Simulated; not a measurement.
# K2ZrSi3O9 (Wadeite): checks on the settings of a gradient run, part 2 of 4

More tests of how the quadrupolar parameters of K2ZrSi3O9 (Wadeite) respond to changes of cell, atoms or settings. The cell is a structure deposited in the COD. Its positions were relaxed in an earlier run. Planned: a check of ecutwfc with hubbard; a check of lower_state_search with ecutwfc; a check of algorithm with beta with ndim with hubbard with dispersion; a check of chi_scale.

DFT, PBE, plane-wave PAW, default files, scalar-relativistic, as far as a step names no other. Earlier steps stand in the parts before.

## (3) Trying other settings (scf.lower_state_search = standard, basis.ecutwfc = 500 eV)

input.yaml

```yaml
crystal:
  lattice:
    - [6.936, 0.0, 0.0]
    - [-3.468, 6.0067522006, 0.0]
    - [0.0, 0.0, 10.1822]
  atoms:
    - { symbol: K, position: [0.3333333333, 0.6666666667, 0.05470462] }
    - { symbol: K, position: [0.6666666667, 0.3333333333, 0.55470462] }
    - { symbol: K, position: [0.6666666667, 0.3333333333, 0.94529538] }
    - { symbol: K, position: [0.3333333333, 0.6666666667, 0.44529538] }
    - { symbol: Zr, position: [0.0, 0.0, 0.0] }
    - { symbol: Zr, position: [0.0, 0.0, 0.5] }
    - { symbol: Si, position: [0.3859122543, 0.2640874884, 0.25] }
    - { symbol: Si, position: [0.1218247659, 0.3859122543, 0.75] }
    - { symbol: Si, position: [0.7359125116, 0.1218247659, 0.25] }
    - { symbol: Si, position: [0.6140877457, 0.7359125116, 0.75] }
    - { symbol: Si, position: [0.8781752341, 0.6140877457, 0.25] }
    - { symbol: Si, position: [0.2640874884, 0.8781752341, 0.75] }
    - { symbol: O, position: [0.4807754854, 0.0874576799, 0.25] }
    - { symbol: O, position: [0.3933178054, 0.4807754854, 0.75] }
    - { symbol: O, position: [0.9125423201, 0.3933178054, 0.25] }
    - { symbol: O, position: [0.5192245146, 0.9125423201, 0.75] }
    - { symbol: O, position: [0.6066821946, 0.5192245146, 0.25] }
    - { symbol: O, position: [0.0874576799, 0.6066821946, 0.75] }
    - { symbol: O, position: [0.2544773118, 0.2430137173, 0.1154989882] }
    - { symbol: O, position: [0.0114635946, 0.2544773118, 0.6154989882] }
    - { symbol: O, position: [0.7569862827, 0.0114635946, 0.1154989882] }
    - { symbol: O, position: [0.7455226882, 0.7569862827, 0.6154989882] }
    - { symbol: O, position: [0.9885364054, 0.7455226882, 0.1154989882] }
    - { symbol: O, position: [0.2430137173, 0.9885364054, 0.6154989882] }
    - { symbol: O, position: [0.7455226882, 0.7569862827, 0.8845010118] }
    - { symbol: O, position: [0.9885364054, 0.7455226882, 0.3845010118] }
    - { symbol: O, position: [0.2430137173, 0.9885364054, 0.8845010118] }
    - { symbol: O, position: [0.2544773118, 0.2430137173, 0.3845010118] }
    - { symbol: O, position: [0.0114635946, 0.2544773118, 0.8845010118] }
    - { symbol: O, position: [0.7569862827, 0.0114635946, 0.3845010118] }
kpoints:
  mp_grid: { grid: [4, 4, 2] }
scf:
  occupations: { method: fermi_dirac, width: 0.02 }
  lower_state_search: standard
hamiltonian:
  xc: pbe
  pseudopotentials: { kind: paw }
output:
  forces: true
  stress: true
  populations: true
  efg:
    quadrupole_moments_barn: { K: 0.0603, Zr: -0.176, O: -0.02558 }
    contact_densities: true
basis:
  ecutwfc: "500 eV"
```

Started as:

```
> dft run input.yaml --threads 1 --pin off --max-ram 3072MiB --backend cpu --events-out ev --progress --plain --runs-dir out
```

The program printed:

```text
Warning: RAYON_NUM_THREADS=1 ignored (pool sized by the plan → 1); use --threads N
Zr: output.efg is read without spin–orbit coupling, which moves field gradients at and beside such atoms by some per cent and up to a factor of two; PAW files take it under magnetization.noncollinear and magnetization.spin_orbit
Engine: dft, aarch64-unknown-linux-gnu
Pseudopotentials: kind: paw
Pseudopotential: K, paw, valence charge 9, recommended cutoff 420 eV (normal), K.paw
Pseudopotential: Zr, paw, valence charge 12, recommended cutoff 420 eV (normal), Zr.paw
Pseudopotential: Si, paw, valence charge 4, recommended cutoff 420 eV (normal), Si.paw
Pseudopotential: O, paw, valence charge 6, recommended cutoff 420 eV (normal), O.paw
Functional definition: PBE
  parameter kappa = 0.804
  parameter beta = 0.06672455060314922
  exchange = pbe_x(kappa = kappa, mu = beta*pi^2/3)
  correlation = pbe_c(beta = beta)
Crystal: 30 atoms, lattice volume = 424.219 Å³
Basis set: ecut = 500 eV, 10801 PW (Γ), exchange–correlation on 108×108×150 points (8 copies of the dense FFT grid, shifted against one another)
Bands: 126, of which v1, the nominal top of the filled ones, is band 96 counted from 1 (95 counted from 0)
Symmetry: 12 space group operations
Space group: P63/m (ITA 176), of the structure as read, at distance tolerance 7.5e-5 Å
k-points: 8 of 32
Non-local potential: K, projectors of the file, l = 0: 3, l = 1: 2, l = 2: 2
Non-local potential: Zr, projectors of the file, l = 0: 3, l = 1: 2, l = 2: 2, l = 3: 2
Non-local potential: Si, projectors of the file, l = 0: 2, l = 1: 2, l = 2: 2
Non-local potential: O, projectors of the file, l = 0: 2, l = 1: 2, l = 2: 1
PAW form: soft (Blöchl's): semilocal exchange-correlation on the pseudo side does not see the compensation charge
PAW one-centre angular grid: K, 110 points (default); XC on 64 Gauss nodes
PAW one-centre angular grid: Zr, 590 points (default); XC on 64 Gauss nodes
PAW one-centre angular grid: Si, 110 points (default); XC on 64 Gauss nodes
PAW one-centre angular grid: O, 110 points (default); XC on 64 Gauss nodes
Initial density: superposition of atomic densities (neutral atoms: chi_scale 0, normalization atom), corrected by the library's trained network
Initial wavefunctions: pseudopotential atomic-orbital guess
Functional: x = pbe(κ = 0.804, μ = 0.2195149727645171), c = pbe(β = 0.06672455060314922)
SCF iter   1: F=—  HF=-28587.444385 eV  |F-HF|=—  |Δ(HF+E_count)|=         —  Δρ=1.69e-3  dr2=6.23e-3  ethr=1.77e-3  ⟨swp⟩=6.8  Hψ=4647  notcnv=0  defer=41
preconditioner: auto → Resta (q_TF=auto, 2.391 Å⁻¹)  ε∞=3.5  [insulator: Δε(μ)=5.031 eV  Ē_g=14.907 eV  σ=0.020 eV  W_gap=1.00  n_scr=96 (ndim 8)  ℏωp=23.4 eV  f_vac=0.071  D(μ)=0.00/eV (n_scr^D=0)  ε∞_Penn≈3.5]
SCF iter   2: F=—  HF=-28587.447569 eV  |F-HF|=—  |Δ(HF+E_count)|=   3.18e-3  Δρ=8.98e-4  dr2=1.46e-3  ethr=3.25e-6  ⟨swp⟩=2.9  Hψ=2060  notcnv=0  defer=185
SCF iter   3: F=—  HF=-28587.448418 eV  |F-HF|=—  |Δ(HF+E_count)|=   8.49e-4  Δρ=4.17e-4  dr2=3.29e-4  ethr=7.59e-7  ⟨swp⟩=2.0  Hψ=1193  notcnv=0  defer=185
SCF iter   4: F=—  HF=-28587.448855 eV  |F-HF|=—  |Δ(HF+E_count)|=   4.37e-4  Δρ=6.83e-5  dr2=3.26e-5  ethr=1.71e-7  ⟨swp⟩=2.0  Hψ=1511  notcnv=0  defer=185
SCF iter   5: F=—  HF=-28587.448435 eV  |F-HF|=—  |Δ(HF+E_count)|=   4.19e-4  Δρ=3.42e-5  dr2=6.12e-6  ethr=1.70e-8  ⟨swp⟩=2.1  Hψ=1228  notcnv=0  defer=185
SCF iter   6: F=—  HF=-28587.448439 eV  |F-HF|=—  |Δ(HF+E_count)|=   3.63e-6  Δρ=1.21e-5  dr2=6.24e-7  ethr=3.19e-9  ⟨swp⟩=2.0  Hψ=1495  notcnv=0  defer=185
SCF iter   7: F=—  HF=-28587.448439 eV  |F-HF|=—  |Δ(HF+E_count)|=   3.25e-7  Δρ=7.78e-6  dr2=2.21e-7  ethr=5.21e-11  ⟨swp⟩=12.5  Hψ=5531  notcnv=0
SCF iter   8: F=-28587.448439 eV  HF=-28587.448439 eV  |F-HF|=4.57e-9  |Δ(HF+E_count)|=   1.95e-8  Δρ=1.44e-6  dr2=1.17e-8  ethr=5.21e-11  ⟨swp⟩=4.5  Hψ=3262  notcnv=0
SCF 1 converged in 8 iterations: F = -28587.448439 eV  dr2 = 1.17e-8
SCF converged after 8 iterations
Free energy (F): -28587.448439 eV
Harris-Foulkes:  -28587.448439 eV  (|F-HF|=4.57e-9)
Internal energy: -28587.448439 eV  (E = F + TS)
E sigma→0 (E₀):  -28587.448439 eV
Fermi energy:    6.952710 eV
--- Per-component energies (eV) ---
  E_band       = -1027.670455
  E_kinetic    = 5154.679257
  E_local      = -11870.324102  (includes V_loc(G=0)·N_el)
  E_nonlocal   = 1211.701083
  E_hartree    = 4231.213844
  E_xc         = -2543.629856
  E_vxc        = -3043.277148  (∫ρ·V_xc dr)
  E_paw        = -14965.905456  (= ΣΔE_a)
  E_vpaw       = -942.899244  (= ΣTr[D̂ρ^β])
  E_aug_tail   = 0.019018  (compensation charges beyond the density's cutoff)
  E_ewald      = -9805.202227
  E_smearing   = -0.000000  (= −TS)
  E_closure    = -0.000000  (closes the sum)
  Σ components = -28587.448439   (vs F -28587.448439, Δ=0.00e0)
--- Forces (eV/Å), atoms counted from 1 ---
  atom   1  K      0.00000000     0.00000000     0.00001715
  atom   2  K      0.00000000    -0.00000000     0.00001715
  atom   3  K      0.00000000    -0.00000000    -0.00001715
  atom   4  K      0.00000000     0.00000000    -0.00001715
  atom   5  Zr     0.00000000     0.00000000     0.00000000
  atom   6  Zr    -0.00000000     0.00000000     0.00000000
  atom   7  Si    -0.00117842    -0.00015796     0.00000000
  atom   8  Si    -0.00045241    -0.00109952     0.00000000
  atom   9  Si     0.00072601    -0.00094156     0.00000000
  atom  10  Si     0.00117842     0.00015796     0.00000000
  atom  11  Si     0.00045241     0.00109952     0.00000000
  atom  12  Si    -0.00072601     0.00094156     0.00000000
  atom  13  O     -0.00016345     0.00078510     0.00000000
  atom  14  O     -0.00076164     0.00025100     0.00000000
  atom  15  O     -0.00059819    -0.00053410     0.00000000
  atom  16  O      0.00016345    -0.00078510     0.00000000
  atom  17  O      0.00076164    -0.00025100     0.00000000
  atom  18  O      0.00059819     0.00053410     0.00000000
  atom  19  O     -0.00016350    -0.00053337    -0.00082049
  atom  20  O      0.00038016    -0.00040828    -0.00082049
  atom  21  O      0.00054366     0.00012509    -0.00082049
  atom  22  O      0.00016350     0.00053337    -0.00082049
  atom  23  O     -0.00038016     0.00040828    -0.00082049
  atom  24  O     -0.00054366    -0.00012509    -0.00082049
  atom  25  O      0.00016350     0.00053337     0.00082049
  atom  26  O     -0.00038016     0.00040828     0.00082049
  atom  27  O     -0.00054366    -0.00012509     0.00082049
  atom  28  O     -0.00016350    -0.00053337     0.00082049
  atom  29  O      0.00038016    -0.00040828     0.00082049
  atom  30  O      0.00054366     0.00012509     0.00082049
  max |Σ_I F_I| component: 9.49e-19 eV/Å
--- Stress (GPa, compression-positive) ---
        2.330617       0.000000       0.000000
       -0.000000       2.330617       0.000000
        0.000000       0.000000       3.396535
  P = ⅓ Tr σ = 2.6859 GPa (26.859 kbar)
--- PAW observables at the nuclei: V_zz in 10²¹ V/m², potentials from the cell's mean, atoms counted from 1 ---
  atom   1  K  V_zz =    +2.816069   η = 0.0000   by run symmetry: allowed   C_q = +4.1060 MHz
            electrostatic potential = -2065.871001 V   contact ρ = 34766.558068 e/Å³
  atom   2  K  V_zz =    +2.816069   η = 0.0000   by run symmetry: allowed   C_q = +4.1060 MHz
            electrostatic potential = -2065.871001 V   contact ρ = 34766.558068 e/Å³
  atom   3  K  V_zz =    +2.816069   η = 0.0000   by run symmetry: allowed   C_q = +4.1060 MHz
            electrostatic potential = -2065.871001 V   contact ρ = 34766.558068 e/Å³
  atom   4  K  V_zz =    +2.816069   η = 0.0000   by run symmetry: allowed   C_q = +4.1060 MHz
            electrostatic potential = -2065.871001 V   contact ρ = 34766.558068 e/Å³
  atom   5  Zr V_zz =    -0.236589   η = 0.0000   by run symmetry: allowed   C_q = +1.0068 MHz
            electrostatic potential = -5919.368794 V   contact ρ = 490531.366097 e/Å³
  atom   6  Zr V_zz =    -0.236589   η = 0.0000   by run symmetry: allowed   C_q = +1.0068 MHz
            electrostatic potential = -5919.368794 V   contact ρ = 490531.366097 e/Å³
  atom   7  Si V_zz =    +3.129044   η = 0.9460   by run symmetry: allowed
            electrostatic potential = -1357.039886 V   contact ρ = 12802.479814 e/Å³
  atom   8  Si V_zz =    +3.129044   η = 0.9460   by run symmetry: allowed
            electrostatic potential = -1357.039886 V   contact ρ = 12802.479813 e/Å³
  atom   9  Si V_zz =    +3.129044   η = 0.9460   by run symmetry: allowed
            electrostatic potential = -1357.039886 V   contact ρ = 12802.479812 e/Å³
  atom  10  Si V_zz =    +3.129044   η = 0.9460   by run symmetry: allowed
            electrostatic potential = -1357.039886 V   contact ρ = 12802.479814 e/Å³
  atom  11  Si V_zz =    +3.129044   η = 0.9460   by run symmetry: allowed
            electrostatic potential = -1357.039886 V   contact ρ = 12802.479813 e/Å³
  atom  12  Si V_zz =    +3.129044   η = 0.9460   by run symmetry: allowed
            electrostatic potential = -1357.039886 V   contact ρ = 12802.479812 e/Å³
  atom  13  O  V_zz =    +7.861514   η = 0.4070   by run symmetry: allowed   C_q = -4.8625 MHz
            electrostatic potential = -620.726805 V   contact ρ = 2154.615878 e/Å³
  atom  14  O  V_zz =    +7.861514   η = 0.4070   by run symmetry: allowed   C_q = -4.8625 MHz
            electrostatic potential = -620.726805 V   contact ρ = 2154.615878 e/Å³
  atom  15  O  V_zz =    +7.861514   η = 0.4070   by run symmetry: allowed   C_q = -4.8625 MHz
            electrostatic potential = -620.726805 V   contact ρ = 2154.615878 e/Å³
  atom  16  O  V_zz =    +7.861514   η = 0.4070   by run symmetry: allowed   C_q = -4.8625 MHz
            electrostatic potential = -620.726805 V   contact ρ = 2154.615878 e/Å³
  atom  17  O  V_zz =    +7.861514   η = 0.4070   by run symmetry: allowed   C_q = -4.8625 MHz
            electrostatic potential = -620.726805 V   contact ρ = 2154.615878 e/Å³
  atom  18  O  V_zz =    +7.861514   η = 0.4070   by run symmetry: allowed   C_q = -4.8625 MHz
            electrostatic potential = -620.726805 V   contact ρ = 2154.615878 e/Å³
  atom  19  O  V_zz =    +4.987749   η = 0.1250   by run symmetry: allowed   C_q = -3.0850 MHz
            electrostatic potential = -621.587364 V   contact ρ = 2155.668377 e/Å³
  atom  20  O  V_zz =    +4.987749   η = 0.1250   by run symmetry: allowed   C_q = -3.0850 MHz
            electrostatic potential = -621.587364 V   contact ρ = 2155.668377 e/Å³
  atom  21  O  V_zz =    +4.987749   η = 0.1250   by run symmetry: allowed   C_q = -3.0850 MHz
            electrostatic potential = -621.587364 V   contact ρ = 2155.668377 e/Å³
  atom  22  O  V_zz =    +4.987749   η = 0.1250   by run symmetry: allowed   C_q = -3.0850 MHz
            electrostatic potential = -621.587364 V   contact ρ = 2155.668377 e/Å³
  atom  23  O  V_zz =    +4.987749   η = 0.1250   by run symmetry: allowed   C_q = -3.0850 MHz
            electrostatic potential = -621.587364 V   contact ρ = 2155.668377 e/Å³
  atom  24  O  V_zz =    +4.987749   η = 0.1250   by run symmetry: allowed   C_q = -3.0850 MHz
            electrostatic potential = -621.587364 V   contact ρ = 2155.668377 e/Å³
  atom  25  O  V_zz =    +4.987749   η = 0.1250   by run symmetry: allowed   C_q = -3.0850 MHz
            electrostatic potential = -621.587364 V   contact ρ = 2155.668377 e/Å³
  atom  26  O  V_zz =    +4.987749   η = 0.1250   by run symmetry: allowed   C_q = -3.0850 MHz
            electrostatic potential = -621.587364 V   contact ρ = 2155.668377 e/Å³
  atom  27  O  V_zz =    +4.987749   η = 0.1250   by run symmetry: allowed   C_q = -3.0850 MHz
            electrostatic potential = -621.587364 V   contact ρ = 2155.668377 e/Å³
  atom  28  O  V_zz =    +4.987749   η = 0.1250   by run symmetry: allowed   C_q = -3.0850 MHz
            electrostatic potential = -621.587364 V   contact ρ = 2155.668377 e/Å³
  atom  29  O  V_zz =    +4.987749   η = 0.1250   by run symmetry: allowed   C_q = -3.0850 MHz
            electrostatic potential = -621.587364 V   contact ρ = 2155.668377 e/Å³
  atom  30  O  V_zz =    +4.987749   η = 0.1250   by run symmetry: allowed   C_q = -3.0850 MHz
            electrostatic potential = -621.587364 V   contact ρ = 2155.668377 e/Å³
--- Band table (eV; the first three rows and the last of 8) ---
  k-point 0: bands = ["-42.5873", "-42.5873", "-23.1772", "-23.1707", "-23.1651", "-23.1591", "-20.8149", "-20.8149", "-20.8112", "-20.8112", "-20.7861", "-20.7767", "-14.6778", "-14.6301", "-13.5915", "-13.5915", "-13.5413", "-13.5413", "-12.5212", "-12.5212", "-12.4097", "-12.2291", "-12.2269", "-12.2269", "-12.0905", "-12.0905", "-11.9789", "-11.7060", "-11.7016", "-11.7016", "-6.8394", "-6.7996", "-6.7395", "-6.7309", "-6.6592", "-6.6592", "-6.6544", "-6.6544", "-6.5886", "-6.5886", "-6.5755", "-6.5755", "-2.8840", "-2.8840", "-2.6258", "-2.6258", "-1.1619", "-1.0892", "-0.5391", "0.0220", "0.0746", "0.1055", "0.2953", "0.2953", "0.4989", "0.4989", "0.6228", "0.6772", "1.0263", "1.0263", "1.1530", "1.1530", "1.7447", "1.7447", "1.7759", "1.7759", "1.7833", "1.9592", "2.4770", "2.4770", "2.5503", "2.5503", "2.6814", "2.8107", "2.8107", "2.8438", "2.9874", "3.0515", "3.0515", "3.2447", "3.2447", "3.3379", "3.4292", "3.4520", "3.4520", "3.5500", "3.5500", "3.6708", "3.6708", "3.7437", "4.0363", "4.0363", "4.0597", "4.2098", "4.3083", "4.3083", "9.4437", "9.7582", "9.7960", "9.7960", "10.1450", "10.1697", "10.1697", "11.2964", "11.9361", "12.2435", "12.3214", "12.5617", "12.5617", "12.9411", "12.9411", "12.9854", "12.9854", "12.9971", "13.3545", "13.3797", "13.3797", "13.3985", "13.3985", "13.6163", "13.7895", "13.8040", "13.8040", "14.1940", "14.1940", "14.2660"]
  k-point 1: bands = ["-42.5873", "-42.5873", "-23.1746", "-23.1746", "-23.1614", "-23.1614", "-20.8131", "-20.8131", "-20.8131", "-20.8131", "-20.7814", "-20.7814", "-14.6540", "-14.6540", "-13.5662", "-13.5662", "-13.5662", "-13.5662", "-12.4296", "-12.4296", "-12.4296", "-12.4296", "-12.3446", "-12.3446", "-11.8408", "-11.8408", "-11.8408", "-11.8408", "-11.8173", "-11.8173", "-6.8268", "-6.8268", "-6.7277", "-6.7277", "-6.6571", "-6.6571", "-6.6571", "-6.6571", "-6.5817", "-6.5817", "-6.5817", "-6.5817", "-2.7596", "-2.7596", "-2.7596", "-2.7596", "-1.1232", "-1.1232", "-0.2546", "-0.2546", "0.0677", "0.0677", "0.3972", "0.3972", "0.3972", "0.3972", "0.5644", "0.5644", "1.0798", "1.0798", "1.0798", "1.0798", "1.8550", "1.8550", "1.8550", "1.8550", "2.1731", "2.1731", "2.3882", "2.3882", "2.3882", "2.3882", "2.5189", "2.5189", "2.8743", "2.8743", "2.8743", "2.8743", "3.2543", "3.2543", "3.3776", "3.3776", "3.3776", "3.3776", "3.5179", "3.5179", "3.7931", "3.7931", "3.7931", "3.7931", "4.0568", "4.0568", "4.0568", "4.0568", "4.1389", "4.1389", "9.8639", "9.8639", "9.9892", "9.9892", "9.9892", "9.9892", "10.2451", "10.2451", "12.0690", "12.0690", "12.7392", "12.7392", "12.7392", "12.7392", "12.9826", "12.9826", "13.1619", "13.1619", "13.1619", "13.1619", "13.4736", "13.4736", "13.7383", "13.7383", "13.7383", "13.7383", "13.9504", "13.9504", "13.9504", "13.9504"]
  k-point 2: bands = ["-42.5873", "-42.5873", "-23.1757", "-23.1693", "-23.1666", "-23.1606", "-20.8150", "-20.8148", "-20.8112", "-20.8110", "-20.7860", "-20.7767", "-14.6489", "-14.6305", "-13.6077", "-13.5978", "-13.5818", "-13.5539", "-12.5377", "-12.4986", "-12.4474", "-12.2320", "-12.2093", "-12.0982", "-12.0935", "-12.0832", "-12.0387", "-11.7115", "-11.7046", "-11.6960", "-6.8330", "-6.8044", "-6.7401", "-6.7346", "-6.6557", "-6.6490", "-6.6465", "-6.6380", "-6.6014", "-6.5929", "-6.5846", "-6.5789", "-2.8812", "-2.7907", "-2.7210", "-2.6414", "-1.1341", "-1.1093", "-0.3428", "-0.0643", "-0.0200", "0.1299", "0.1442", "0.1844", "0.3024", "0.4567", "0.8086", "0.8565", "1.0108", "1.1199", "1.1309", "1.2257", "1.7087", "1.7446", "1.8815", "1.8930", "1.9397", "1.9548", "2.3729", "2.4496", "2.5127", "2.5493", "2.6908", "2.7852", "2.7960", "2.8485", "2.8816", "2.9388", "3.0008", "3.0987", "3.2134", "3.2700", "3.2743", "3.3503", "3.4215", "3.5038", "3.5585", "3.7496", "3.8560", "3.8934", "3.9467", "4.0507", "4.1823", "4.2037", "4.3569", "4.3741", "9.7325", "9.7560", "9.8105", "9.9659", "10.1475", "10.1569", "10.1888", "11.3859", "11.7276", "12.1202", "12.4363", "12.4908", "12.4993", "12.6673", "12.7488", "12.9385", "13.1119", "13.2391", "13.3067", "13.3900", "13.4142", "13.4510", "13.5245", "13.6043", "13.6594", "13.8045", "13.9345", "14.0529", "14.0699", "14.2244"]
  k-point 7: bands = ["-42.5873", "-42.5873", "-23.1717", "-23.1717", "-23.1644", "-23.1644", "-20.8131", "-20.8131", "-20.8129", "-20.8129", "-20.7813", "-20.7813", "-14.6235", "-14.6235", "-13.6180", "-13.6180", "-13.5929", "-13.5929", "-12.5056", "-12.5056", "-12.3862", "-12.3862", "-12.2451", "-12.2451", "-11.8639", "-11.8639", "-11.8448", "-11.8448", "-11.8029", "-11.8029", "-6.8255", "-6.8255", "-6.7310", "-6.7310", "-6.6466", "-6.6466", "-6.6288", "-6.6288", "-6.6046", "-6.6046", "-6.5896", "-6.5896", "-2.7928", "-2.7928", "-2.7182", "-2.7182", "-1.1314", "-1.1314", "-0.2829", "-0.2829", "0.0631", "0.0631", "0.1908", "0.1908", "0.3721", "0.3721", "0.7817", "0.7817", "1.0588", "1.0588", "1.2657", "1.2657", "1.8555", "1.8555", "1.9825", "1.9825", "2.1651", "2.1651", "2.2020", "2.2020", "2.3796", "2.3796", "2.5782", "2.5782", "2.7256", "2.7256", "2.8538", "2.8538", "3.1652", "3.1652", "3.3133", "3.3133", "3.3312", "3.3312", "3.5061", "3.5061", "3.5637", "3.5637", "3.7656", "3.7656", "4.1248", "4.1248", "4.2524", "4.2524", "4.3203", "4.3203", "9.9315", "9.9315", "9.9709", "9.9709", "10.0070", "10.0070", "11.0957", "11.0957", "11.7285", "11.7285", "12.1779", "12.1779", "12.7534", "12.7534", "12.8830", "12.8830", "12.9987", "12.9987", "13.1251", "13.1251", "13.4924", "13.4924", "13.5559", "13.5559", "13.7449", "13.7449", "14.1488", "14.1488", "14.2928", "14.2928"]
--- Löwdin populations: 30 sites ---
  site symbol       q [e]
     0      K      8.1434
     1      K      8.1434
     2      K      8.1434
     3      K      8.1434
     4     Zr     10.4385
     5     Zr     10.4385
     6     Si      2.3581
     7     Si      2.3581
     8     Si      2.3581
     9     Si      2.3581
    10     Si      2.3581
    11     Si      2.3581
    12      O      6.8147
    13      O      6.8147
    14      O      6.8147
    15      O      6.8147
    16      O      6.8147
    17      O      6.8147
    18      O      6.8123
    19      O      6.8123
    20      O      6.8123
    21      O      6.8123
    22      O      6.8123
    23      O      6.8123
    24      O      6.8123
    25      O      6.8123
    26      O      6.8123
    27      O      6.8123
    28      O      6.8123
    29      O      6.8123
  spilling = 0.009192 (of n_electrons = 192.000000)
```

It took 53 s on 1 thread of an Arm CPU, shared host; peak memory 1.1 GiB.

The run ends with gap on the mesh 5.02 eV, largest force 0.001 eV/Å, pressure 2.7 GPa.

Beside the values of step 1 (V_zz in 10²¹ V/m²):

| site | atoms | V_zz, PBE relaxed | V_zz, new settings | η, PBE relaxed | η, new settings |
| --- | --- | --- | --- | --- | --- |
| K | 1, 2, 3, … | 2.82 | 2.82 | 0.00 | 0.00 |
| Zr | 5, 6 | -0.24 | -0.24 | 0.00 | 0.00 |
| Si | 7, 8, 9, … | 3.13 | 3.13 | 0.95 | 0.95 |
| O13 | 13, 14, 15, … | 7.84 | 7.86 | 0.41 | 0.41 |
| O19 | 19, 20, 21, … | 4.98 | 4.99 | 0.13 | 0.12 |

The sizes of the gradients above 0.15 moved by 0.2 % in the median, 1.5 % at the site that moves most (small gradients counted from 0.15; Zr, -0.240 to -0.237). The free energy moved by -3.0 meV/atom.

(Part 2 of 4 ends here.)
